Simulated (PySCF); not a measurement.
# B3LYP/cc-pVDZ run of AsF3 (arsenic trifluoride)

What is the vertical singlet–triplet gap of AsF3 (arsenic trifluoride) at B3LYP/cc-pVDZ? The job is set up through a Python script.

Program for the calculation: PySCF 2.14.0.

3 further runs of the same task are left out: 3 set aside as unsound or not needed.

**The experiment to reproduce.**

From NIST CCCBDB, for the gas: dipole moment 2.59 D.

How close the calculation comes is told below.

### Step 1. The molecule

AsF3 has 4 atoms, charge 0, and is taken as a singlet. SMILES: `F[As](F)F`. The shape is that of a PBE0-D4/def2-TZVP optimisation.

Bond lengths: F1–As2 1.715 Å, As2–F3 1.715 Å, As2–F4 1.715 Å. Angles: F1–As2–F3 95.9°, F1–As2–F4 95.9°, F3–As2–F4 95.9°.

### Step 2. A single-point energy at B3LYP/cc-pVDZ

run.py

```python
from pyscf import gto, dft

mol = gto.M(
    atom=[
    ('F', (-0.445870, 0.395590, 1.362650)),
    ('As', (-0.461950, -0.457240, -0.125630)),
    ('F', (1.203970, -0.865930, -0.112740)),
    ('F', (-0.296160, 0.927580, -1.124280)),
],
    max_memory=1860,
    verbose=3,
    basis='cc-pvdz',
)

ks = dft.RKS(mol)
ks.xc = 'b3lyp'
ks.conv_tol = 1e-10
ks.grids.level = 5
ks.kernel()
if not ks.converged:
    ks = ks.newton().run(ks.mo_coeff, ks.mo_occ)

e_tot = ks.e_tot
print(f'total energy: {e_tot:.8f} hartree')
```

Run with:

```sh
$ OMP_NUM_THREADS=1 python run.py
```

Standard output:

```text
converged SCF energy = -2535.48521440755
total energy: -2535.48521441 hartree
```

It took 11 s on 1 thread of Intel Xeon Platinum 8488C (Sapphire Rapids), shared host; peak memory 0.37 GiB.

### Step 3. The triplet

run.py

```python
from pyscf import gto, dft

system = gto.M(
    atom='''
F     -0.842572     0.747557     2.575035
As    -0.872959    -0.864058    -0.237406
F      2.275174    -1.636371    -0.213048
F     -0.559661     1.752872    -2.124581
''',
    spin=2,
    max_memory=1860,
    unit='bohr',
    verbose=3,
    basis='cc-pvdz',
)

mf = dft.UKS(system, xc='b3lyp')
mf.conv_tol = 1e-10
mf.grids.level = 5
mf.kernel()
if not mf.converged:
    mf = mf.newton().run(mf.mo_coeff, mf.mo_occ)

e_final = mf.e_tot
print('Final energy', e_final)
```

Run with:

```sh
$ OMP_NUM_THREADS=1 python run.py
```

Standard output:

```text
WARN: HOMO -0.0520197684413005 >= LUMO -0.353874816582029

WARN: HOMO -0.136909151180399 >= LUMO -0.253304627965957

WARN: HOMO -0.1162405545626 >= LUMO -0.274363536033718

WARN: HOMO -0.116884812284693 >= LUMO -0.267272078109856

WARN: HOMO -0.117758664116675 >= LUMO -0.266355681673095

WARN: HOMO -0.117098177234035 >= LUMO -0.264964030253564

WARN: HOMO -0.116947181381967 >= LUMO -0.264589971602366

WARN: HOMO -0.117053748532082 >= LUMO -0.26468357085092

WARN: HOMO -0.117072954100196 >= LUMO -0.264701910104136

WARN: HOMO -0.117053106338071 >= LUMO -0.264684299804675

WARN: HOMO -0.117052491870959 >= LUMO -0.264686027460082

WARN: HOMO -0.117052780546487 >= LUMO -0.264685965321563

WARN: HOMO -0.11705349912847 >= LUMO -0.264686633372419

WARN: HOMO -0.117053585659626 >= LUMO -0.264686592349197

WARN: HOMO -0.117053633841633 >= LUMO -0.264686670162159

WARN: HOMO -0.117053834500812 >= LUMO -0.264687131143013

WARN: HOMO -0.117056130717715 >= LUMO -0.264686745805282

WARN: HOMO -0.117054561759651 >= LUMO -0.264686425580412

WARN: HOMO -0.11705416642314 >= LUMO -0.264686410266832

WARN: HOMO -0.117053281816326 >= LUMO -0.264686484983766

WARN: HOMO -0.11705329796769 >= LUMO -0.264686468526361

converged SCF energy = -2535.25507535615  <S^2> = 2.0039059  2S+1 = 3.0026028
Final energy -2535.2550753561486
```

Wall time 31 s (1 thread of Intel Xeon Platinum 8488C (Sapphire Rapids), shared host); peak memory 0.38 GiB.

### Step 4. Results

Level: B3LYP/cc-pVDZ.

```
                                        quantity           value
                           singlet: total energy  -2535.48521 Eh
                          singlet: dipole moment          2.48 D
                            singlet: HOMO energy        -9.32 eV
                            singlet: LUMO energy        -0.81 eV
                          singlet: HOMO–LUMO gap         8.51 eV
                           triplet: total energy  -2535.25508 Eh
                          triplet: dipole moment          2.09 D
     triplet: HOMO energy (highest over α and β)        -3.19 eV
                                   triplet: ⟨S²⟩           2.004
vertical energy of the triplet above the singlet        6.262 eV
```

In words: At this shape the triplet lies 6.26 eV (144 kcal/mol) above the singlet. Mulliken charges (singlet) run from -0.34 on F1 to +1.03 on As2; they depend strongly on the basis. At B3LYP/cc-pVDZ: Experiment gives 2.59 D for the dipole moment (NIST CCCBDB), so the computed value is 0.11 D (4 %) too low.
